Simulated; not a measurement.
# CO on a Ir(111) slab cut from the Fm-3m phase: a line through an energy map

Aim: follow the energy of CO on a Ir(111) slab cut from the Fm-3m phase (12 atoms of substrate and one adsorbate in a 2 × 2 cell) along one coordinate, height of C13 above the plane of Ir9, with the other held at tilt of the C13-O14 axis from the surface normal = 30°.

Method: DFT PBE, scalar-relativistic, plane waves, PAW.

16 further runs of the same task are left out: 16 set aside as unsound or not needed. Runs told in other sessions of the task aren't counted.

### 1 The starting structure

It takes space group Cm (No. 8, monoclinic). The conventional cell has a = 9.480 Å, b = 5.474 Å, c = 22.343 Å, α = 90.00°, β = 90.00°, γ = 90.00°. Ir (site symmetry 1) has 9 Ir at 2.69 to 2.74 Å in its first shell of neighbours. Ir (site symmetry m) is surrounded by 9 Ir at 2.69 to 2.74 Å. Ir (site symmetry 1) has 12 Ir at 2.69 to 2.74 Å in its first shell of neighbours. Ir (site symmetry m) has 12 Ir at 2.69 to 2.74 Å in its first shell of neighbours. Around Ir (site symmetry m) lie 1 C at 1.88 Å. Only part of the 11 independent sites is listed.

Coordinates:

```cif
data_structure
_symmetry_space_group_name_H-M 'Cm'
_symmetry_Int_Tables_number 8
_cell_length_a 9.4804
_cell_length_b 5.4735
_cell_length_c 22.3426
_cell_angle_alpha 90.000
_cell_angle_beta 90.000
_cell_angle_gamma 90.000
_cell_volume 1159.38
loop_
_atom_site_label
_atom_site_type_symbol
_atom_site_symmetry_multiplicity
_atom_site_Wyckoff_symbol
_atom_site_fract_x
_atom_site_fract_y
_atom_site_fract_z
_atom_site_occupancy
Ir1 Ir 4 b 0.08333 0.25000 0.17903 1
Ir2 Ir 2 a 0.83333 0.50000 0.17903 1
Ir3 Ir 2 a 0.33333 0.50000 0.17903 1
Ir4 Ir 4 b 0.91667 0.25000 0.27621 1
Ir5 Ir 2 a 0.66667 0.50000 0.27621 1
Ir6 Ir 2 a 0.16667 0.50000 0.27621 1
Ir7 Ir 2 a 0.00000 0.00000 0.37339 1
Ir8 Ir 4 b 0.75000 0.25000 0.37339 1
Ir9 Ir 2 a 0.00000 0.50000 0.37339 1
C1 C 2 a 0.00000 0.00000 0.45754 1
O1 O 2 a 0.56118 0.50000 0.50250 1
```

This is the geometry of the first run shown, built on a cell relaxed beforehand with the same method.

### 2 Plan of the line

Atoms count from 1 in the order of the input.

CO stands on one site of a rigid substrate while its tilt and height are varied at a fixed bond length.

First coordinate, tilt of the C13-O14 axis from the surface normal: 7 values from 0 to 90 °. Second coordinate, height of C13 above the plane of Ir9: 6 values from 1.88 to 3.43 Å.

Nothing else is relaxed. Points are written as (first, second).

### 3 The run at (30°, 1.88 Å)

A dipole layer in the vacuum cancels the field that periodic copies would set up if the slab's two faces differ.

The input, input.yaml:

```yaml
crystal:
  lattice:
    - [5.4735201746, 0.0, 0.0]
    - [-2.7367600873, 4.7402075193, 0.0]
    - [0.0, 0.0, 22.3425801345]
  atoms:
    - { symbol: Ir, position: [0.3333333333, 0.1666666667, 0.1790303526] }
    - { symbol: Ir, position: [0.3333333333, 0.6666666667, 0.1790303526] }
    - { symbol: Ir, position: [0.8333333333, 0.1666666667, 0.1790303526] }
    - { symbol: Ir, position: [0.8333333333, 0.6666666667, 0.1790303526] }
    - { symbol: Ir, position: [0.1666666667, 0.3333333333, 0.2762134047] }
    - { symbol: Ir, position: [0.1666666667, 0.8333333333, 0.2762134047] }
    - { symbol: Ir, position: [0.6666666667, 0.3333333333, 0.2762134047] }
    - { symbol: Ir, position: [0.6666666667, 0.8333333333, 0.2762134047] }
    - { symbol: Ir, position: [0.0, 0.0, 0.3733937658] }
    - { symbol: Ir, position: [0.0, 0.5, 0.3733937658] }
    - { symbol: Ir, position: [0.5, 0.0, 0.3733937658] }
    - { symbol: Ir, position: [0.5, 0.5, 0.3733937658] }
    - { symbol: C, position: [0.0, 0.0, 0.4575380316] }
    - { symbol: O, position: [0.0611787562, -0.0611787562, 0.5025010332] }
basis:
  ecutwfc: 420
kpoints:
  mp_grid: { grid: [6, 6, 1] }
hamiltonian:
  xc: pbe
  pseudopotentials: { kind: paw, paw: { folder: soft_1 } }
scf:
  occupations: { method: gaussian, width: 0.1 }
output:
  forces: true
  eigenvalues: true
efield:
  axis: 3
  dipole_correction: true
  ramp_width: 0.04
```

Started as:

```
> dft run input.yaml --threads 4 --pin off --max-ram 12288MiB --backend cpu --events-out ev --progress --plain --runs-dir out
```

What it wrote, cut to the lines that bear on the results:

```text
Warning: RAYON_NUM_THREADS=4 ignored (pool sized by the plan → 4); use --threads N
[...]
Pseudopotentials: kind: paw
Pseudopotential: Ir, paw, valence charge 17, recommended cutoff 420 eV (normal), <dir>
Pseudopotential: C, paw, valence charge 4, recommended cutoff 420 eV (normal), <dir>
Pseudopotential: O, paw, valence charge 6, recommended cutoff 420 eV (normal), <dir>
Functional definition: PBE
[...]
Crystal: 14 atoms, lattice volume = 579.692 Å³
Basis set: ecut = 420 eV, 11277 PW (Γ), exchange–correlation on 80×80×300 points (8 copies of the dense FFT grid, shifted against one another)
Bands: 129, of which v1, the nominal top of the filled ones, is band 107 counted from 1 (106 counted from 0)
Symmetry: 2 space group operations
Space group: Cm (ITA 8), of the structure as read, at distance tolerance 8.3e-5 Å
k-points: 13 of 36 (time reversal used)
[...]
SCF iter   1: F=—  HF=-144054.900167 eV  |F-HF|=—  |Δ(HF+E_count)|=         —  Δρ=3.80e-2  dr2=8.73e0  ethr=3.10e-3  p=-0.000 e·Å  D=-1.98e-7 V/Å  ΔV_dip=0.00 eV  dr2_dipole=5.67e-2  V_vac-E_F(+/−)=6.51/6.51 eV  ⟨swp⟩=8.5  Hψ=7791  notcnv=0  defer=7
[...]
SCF iter  10: F=-144052.485688 eV  HF=-144052.485688 eV  |F-HF|=3.46e-7  |Δ(HF+E_count)|=   1.15e-6  Δρ=3.22e-6  dr2=6.22e-8  ethr=4.67e-11  p=-0.005 e·Å  D=-1.61e-3 V/Å  ΔV_dip=0.04 eV  dr2_dipole=5.87e-10  V_vac-E_F(+/−)=5.42/5.38 eV  ⟨swp⟩=16.5  Hψ=8964  notcnv=0
[...]
SCF converged after 10 iterations
Free energy (F): -144052.485688 eV
[...]
E sigma→0 (E₀):  -144052.453827 eV
Entropy (-TS):   -0.063721 eV (-4.552 meV/atom)
Fermi energy:    4.105648 eV
Dipole field:    D = -0.001588 V/Å  (p = -0.005088 e·Å, saw-weighted, corrected)
Work function:   Φ+ = 5.4158 eV   Φ− = 5.3803 eV
Levels:          The Fermi level and band energies are counted from a zero that moves with the ramp; work functions are not
[...]
--- Forces (eV/Å), atoms counted from 1 ---
  atom   1  Ir    -0.12235031    -0.10726157     0.09494096
  atom   2  Ir    -0.01265082     0.00730395    -0.47395334
  atom   3  Ir     0.13961561    -0.08060711     0.05805473
  atom   4  Ir     0.03171610     0.15958926     0.09494096
  atom   5  Ir     0.01846547     0.22629244    -0.41376264
  atom   6  Ir     0.01772997    -0.01023640     0.07466797
  atom   7  Ir    -0.01721246     0.00993762     0.03722115
  atom   8  Ir    -0.18674227    -0.12913778    -0.41376264
[...]
--- Band table (eV; the first three rows and the last of 13) ---
[...]
```

It took 46 s on 4 threads of Arm Neoverse N1, shared host; peak memory 1.9 GiB.

This gives work function 5.42 eV (top face), 5.38 eV (bottom face); dipole along +c -0.005 e·Å per cell.

### 4 A run with other settings

input.yaml, as its differences from that of step 3:

```diff
@@ -28,3 +28,3 @@
 scf:
-  occupations: { method: gaussian, width: 0.1 }
+  max_iter: 80
 output:
```

Started as:

```
> dft run input.yaml --threads 4 --pin off --max-ram 12288MiB --backend cpu --events-out ev --progress --plain --runs-dir out
```

What it wrote:

```text
Error: YAML parse error: `scf.occupations.method` is required: fixed only where the cell keeps a band gap throughout the run, explicit beside scf.occupations.values (under evaluate: without them), else a smearing such as fermi_dirac (scf.occupations.width is optional; its entry in the input reference gives the default)
```

Wall time 0.04 s (4 threads of Arm Neoverse N1, shared host); peak memory 0.023 GiB.

### 5 Diagnosis

The program refused the input before any cycle. Its message: «`scf.occupations.method` is required: fixed only where the cell keeps a band gap throughout the run, explicit beside scf.occupations.values (under evaluate: without them) ...»

Look at the input: scf.occupations.method is missing; scf.occupations.width is missing. The input leaves out something that has no default.

What to do: set scf.occupations.method to gaussian and scf.occupations.width to 0.1.

### 6 Point (30°, 2.10 Å)

input.yaml, as its differences from that of step 3:

```diff
@@ -18,4 +18,4 @@
     - { symbol: Ir, position: [0.5, 0.5, 0.3733937658] }
-    - { symbol: C, position: [0.0, 0.0, 0.4575380316] }
-    - { symbol: O, position: [0.0611787562, -0.0611787562, 0.5025010332] }
+    - { symbol: C, position: [0.0, 0.0, 0.4673847009] }
+    - { symbol: O, position: [0.0611787562, -0.0611787562, 0.5123477026] }
 basis:
```

Started as:

```
> dft run input.yaml --threads 4 --pin off --max-ram 12288MiB --backend cpu --events-out ev --progress --plain --runs-dir out
```

What it wrote, cut to the lines that bear on the results:

```text
Warning: RAYON_NUM_THREADS=4 ignored (pool sized by the plan → 4); use --threads N
[...]
Pseudopotentials: kind: paw
Pseudopotential: Ir, paw, valence charge 17, recommended cutoff 420 eV (normal), <dir>
Pseudopotential: C, paw, valence charge 4, recommended cutoff 420 eV (normal), <dir>
Pseudopotential: O, paw, valence charge 6, recommended cutoff 420 eV (normal), <dir>
Functional definition: PBE
[...]
Crystal: 14 atoms, lattice volume = 579.692 Å³
Basis set: ecut = 420 eV, 11277 PW (Γ), exchange–correlation on 80×80×300 points (8 copies of the dense FFT grid, shifted against one another)
Bands: 129, of which v1, the nominal top of the filled ones, is band 107 counted from 1 (106 counted from 0)
Symmetry: 2 space group operations
Space group: Cm (ITA 8), of the structure as read, at distance tolerance 8.3e-5 Å
k-points: 13 of 36 (time reversal used)
[...]
SCF converged after 10 iterations
Free energy (F): -144052.246188 eV
[...]
E sigma→0 (E₀):  -144052.214269 eV
Entropy (-TS):   -0.063839 eV (-4.560 meV/atom)
Fermi energy:    4.248800 eV
Dipole field:    D = 0.013746 V/Å  (p = 0.044035 e·Å, saw-weighted, corrected)
Work function:   Φ+ = 5.0568 eV   Φ− = 5.3639 eV
Levels:          The Fermi level and band energies are counted from a zero that moves with the ramp; work functions are not
[...]
--- Forces (eV/Å), atoms counted from 1 ---
  atom   1  Ir    -0.11524288    -0.11053934     0.08299684
  atom   2  Ir    -0.03631492     0.02096643    -0.37486330
  atom   3  Ir     0.13560963    -0.07829425     0.04030080
  atom   4  Ir     0.03810844     0.15507294     0.08299684
  atom   5  Ir     0.01233893     0.16511342    -0.22717455
  atom   6  Ir    -0.01990693     0.01149327     0.20284354
  atom   7  Ir    -0.01248649     0.00720908     0.04516541
  atom   8  Ir    -0.13682295    -0.09324254    -0.22717455
[...]
--- Band table (eV; the first three rows and the last of 13) ---
[...]
```

Run time: 47 s. Hardware: 4 threads of Arm Neoverse N1, shared host; peak memory 1.9 GiB.

Read from this run: work function 5.06 eV (top face), 5.36 eV (bottom face); dipole along +c 0.044 e·Å per cell.

### 7 Point (30°, 2.32 Å)

input.yaml, as its differences from that of step 6:

```diff
@@ -18,4 +18,4 @@
     - { symbol: Ir, position: [0.5, 0.5, 0.3733937658] }
-    - { symbol: C, position: [0.0, 0.0, 0.4673847009] }
-    - { symbol: O, position: [0.0611787562, -0.0611787562, 0.5123477026] }
+    - { symbol: C, position: [0.0, 0.0, 0.4772313703] }
+    - { symbol: O, position: [0.0611787562, -0.0611787562, 0.522194372] }
 basis:
```

Started as:

```
> dft run input.yaml --threads 4 --pin off --max-ram 12288MiB --backend cpu --events-out ev --progress --plain --runs-dir out
```

What it wrote, cut to the lines that bear on the results:

```text
Warning: RAYON_NUM_THREADS=4 ignored (pool sized by the plan → 4); use --threads N
[...]
Pseudopotentials: kind: paw
Pseudopotential: Ir, paw, valence charge 17, recommended cutoff 420 eV (normal), <dir>
Pseudopotential: C, paw, valence charge 4, recommended cutoff 420 eV (normal), <dir>
Pseudopotential: O, paw, valence charge 6, recommended cutoff 420 eV (normal), <dir>
Functional definition: PBE
[...]
Crystal: 14 atoms, lattice volume = 579.692 Å³
Basis set: ecut = 420 eV, 11277 PW (Γ), exchange–correlation on 80×80×300 points (8 copies of the dense FFT grid, shifted against one another)
Bands: 129, of which v1, the nominal top of the filled ones, is band 107 counted from 1 (106 counted from 0)
Symmetry: 2 space group operations
Space group: Cm (ITA 8), of the structure as read, at distance tolerance 8.3e-5 Å
k-points: 13 of 36 (time reversal used)
[...]
SCF converged after 11 iterations
Free energy (F): -144051.772739 eV
[...]
E sigma→0 (E₀):  -144051.738948 eV
Entropy (-TS):   -0.067582 eV (-4.827 meV/atom)
Fermi energy:    4.322358 eV
Dipole field:    D = 0.022098 V/Å  (p = 0.070794 e·Å, saw-weighted, corrected)
Work function:   Φ+ = 4.8658 eV   Φ− = 5.3595 eV
Levels:          The Fermi level and band energies are counted from a zero that moves with the ramp; work functions are not
[...]
--- Forces (eV/Å), atoms counted from 1 ---
  atom   1  Ir    -0.07892137    -0.08816475     0.06933610
  atom   2  Ir    -0.05248977     0.03030498    -0.23931181
  atom   3  Ir     0.10232878    -0.05907955     0.02802565
  atom   4  Ir     0.03689223     0.11243028     0.06933610
  atom   5  Ir     0.00625755     0.11707400    -0.13486771
  atom   6  Ir    -0.02687722     0.01551757     0.16944750
  atom   7  Ir    -0.00564321     0.00325811     0.04259367
  atom   8  Ir    -0.09826028    -0.06395620    -0.13486771
[...]
--- Band table (eV; the first three rows and the last of 13) ---
[...]
```

Wall time 48 s (4 threads of Arm Neoverse N1, shared host); peak memory 1.9 GiB.

Read from this run: work function 4.87 eV (top face), 5.36 eV (bottom face); dipole along +c 0.071 e·Å per cell.

### 8 Point (30°, 2.58 Å)

input.yaml, as its differences from that of step 7:

```diff
@@ -18,4 +18,4 @@
     - { symbol: Ir, position: [0.5, 0.5, 0.3733937658] }
-    - { symbol: C, position: [0.0, 0.0, 0.4772313703] }
-    - { symbol: O, position: [0.0611787562, -0.0611787562, 0.522194372] }
+    - { symbol: C, position: [0.0, 0.0, 0.4888683433] }
+    - { symbol: O, position: [0.0611787562, -0.0611787562, 0.533831345] }
 basis:
```

Started as:

```
> dft run input.yaml --threads 4 --pin off --max-ram 12288MiB --backend cpu --events-out ev --progress --plain --runs-dir out
```

What it wrote, cut to the lines that bear on the results:

```text
Warning: RAYON_NUM_THREADS=4 ignored (pool sized by the plan → 4); use --threads N
[...]
Pseudopotentials: kind: paw
Pseudopotential: Ir, paw, valence charge 17, recommended cutoff 420 eV (normal), <dir>
Pseudopotential: C, paw, valence charge 4, recommended cutoff 420 eV (normal), <dir>
Pseudopotential: O, paw, valence charge 6, recommended cutoff 420 eV (normal), <dir>
Functional definition: PBE
[...]
Crystal: 14 atoms, lattice volume = 579.692 Å³
Basis set: ecut = 420 eV, 11277 PW (Γ), exchange–correlation on 80×80×300 points (8 copies of the dense FFT grid, shifted against one another)
Bands: 129, of which v1, the nominal top of the filled ones, is band 107 counted from 1 (106 counted from 0)
Symmetry: 2 space group operations
Space group: Cm (ITA 8), of the structure as read, at distance tolerance 8.3e-5 Å
k-points: 13 of 36 (time reversal used)
[...]
SCF converged after 11 iterations
Free energy (F): -144051.371234 eV
[...]
E sigma→0 (E₀):  -144051.336023 eV
Entropy (-TS):   -0.070421 eV (-5.030 meV/atom)
Fermi energy:    4.335135 eV
Dipole field:    D = 0.023988 V/Å  (p = 0.076846 e·Å, saw-weighted, corrected)
Work function:   Φ+ = 4.8256 eV   Φ− = 5.3615 eV
Levels:          The Fermi level and band energies are counted from a zero that moves with the ramp; work functions are not
[...]
--- Forces (eV/Å), atoms counted from 1 ---
  atom   1  Ir    -0.03431326    -0.05005558     0.04679892
  atom   2  Ir    -0.04615324     0.02664658    -0.09818661
  atom   3  Ir     0.05300882    -0.03060466     0.02304864
  atom   4  Ir     0.02619278     0.05474395     0.04679892
  atom   5  Ir     0.00512189     0.07395627    -0.08449996
  atom   6  Ir    -0.01470235     0.00848841     0.05847268
  atom   7  Ir     0.00028766    -0.00016608     0.03012615
  atom   8  Ir    -0.06148706    -0.04141382    -0.08449996
[...]
--- Band table (eV; the first three rows and the last of 13) ---
[...]
```

Wall time 49 s (4 threads of Arm Neoverse N1, shared host); peak memory 1.9 GiB.

This gives work function 4.83 eV (top face), 5.36 eV (bottom face); dipole along +c 0.077 e·Å per cell.

### 9 The run at (30°, 3.43 Å)

input.yaml, as its differences from that of step 8:

```diff
@@ -18,4 +18,4 @@
     - { symbol: Ir, position: [0.5, 0.5, 0.3733937658] }
-    - { symbol: C, position: [0.0, 0.0, 0.4888683433] }
-    - { symbol: O, position: [0.0611787562, -0.0611787562, 0.533831345] }
+    - { symbol: C, position: [0.0, 0.0, 0.5269122932] }
+    - { symbol: O, position: [0.0611787562, -0.0611787562, 0.5718752949] }
 basis:
```

Started as:

```
> dft run input.yaml --threads 4 --pin off --max-ram 12288MiB --backend cpu --events-out ev --progress --plain --runs-dir out
```

What it wrote, cut to the lines that bear on the results:

```text
Warning: RAYON_NUM_THREADS=4 ignored (pool sized by the plan → 4); use --threads N
[...]
Pseudopotentials: kind: paw
Pseudopotential: Ir, paw, valence charge 17, recommended cutoff 420 eV (normal), <dir>
Pseudopotential: C, paw, valence charge 4, recommended cutoff 420 eV (normal), <dir>
Pseudopotential: O, paw, valence charge 6, recommended cutoff 420 eV (normal), <dir>
Functional definition: PBE
[...]
Crystal: 14 atoms, lattice volume = 579.692 Å³
Basis set: ecut = 420 eV, 11277 PW (Γ), exchange–correlation on 80×80×300 points (8 copies of the dense FFT grid, shifted against one another)
Bands: 129, of which v1, the nominal top of the filled ones, is band 107 counted from 1 (106 counted from 0)
Symmetry: 2 space group operations
Space group: Cm (ITA 8), of the structure as read, at distance tolerance 8.3e-5 Å
k-points: 13 of 36 (time reversal used)
[...]
SCF converged after 11 iterations
Free energy (F): -144051.088340 eV
[...]
E sigma→0 (E₀):  -144051.047748 eV
Entropy (-TS):   -0.081185 eV (-5.799 meV/atom)
Fermi energy:    4.232284 eV
Dipole field:    D = 0.011783 V/Å  (p = 0.037746 e·Å, saw-weighted, corrected)
Work function:   Φ+ = 5.0820 eV   Φ− = 5.3452 eV
Levels:          The Fermi level and band energies are counted from a zero that moves with the ramp; work functions are not
[...]
--- Forces (eV/Å), atoms counted from 1 ---
  atom   1  Ir    -0.00012428    -0.00611769     0.00588634
  atom   2  Ir    -0.00840900     0.00485494    -0.00086577
  atom   3  Ir     0.00281712    -0.00162646     0.00440549
  atom   4  Ir     0.00523593     0.00316647     0.00588634
  atom   5  Ir     0.00057199     0.01240128    -0.01813078
  atom   6  Ir     0.00346432    -0.00200013    -0.01227965
  atom   7  Ir     0.00070166    -0.00040511     0.00855840
  atom   8  Ir    -0.01045383    -0.00669600    -0.01813078
[...]
--- Band table (eV; the first three rows and the last of 13) ---
[...]
```

Wall time 49 s (4 threads of Arm Neoverse N1, shared host); peak memory 1.9 GiB.

This gives work function 5.08 eV (top face), 5.35 eV (bottom face); dipole along +c 0.038 e·Å per cell.

### 10 Results

| height of C13 above the plane of Ir9 (Å) | step | energy (eV) | slope (eV per Å) | work function of the top face (eV) | dipole moment (e·Å) |
| --- | --- | --- | --- | --- | --- |
| 1.88 | 3 | 0.00 | −0.57 | 5.42 | −0.005 |
| 2.10 | 6 | 0.24 | 2.06 | 5.06 | 0.044 |
| 2.32 | 7 | 0.71 | 2.00 | 4.87 | 0.071 |
| 2.58 | 8 | 1.11 | 1.09 | 4.83 | 0.077 |
| 2.93 | – | 1.34 | 0.31 | 4.92 | 0.062 |
| 3.43 | 9 | 1.40 | 0.02 | 5.08 | 0.038 |

Energies count from the lowest point of the line. Rows without a step come from runs not printed here or follow by symmetry. Slopes come from the forces (and the stress, where the cell changes), not from differences of energies.

```csv
run,outcome
"step 4, run with method left out, width left out (against step 3)",refused
```

What this shows: The lowest point computed is at the end of the line, 1.88 Å, but the slope there points inward, so the minimum lies between it and the next point. The highest point computed, at 3.43 Å, lies 1.40 eV above the lowest. This is one cut through a surface in two coordinates; the map's lowest point lies off it. The runs treat Ir without spin-orbit coupling. Spin polarisation is off in the runs that give these values; a magnetic solution could lie lower.
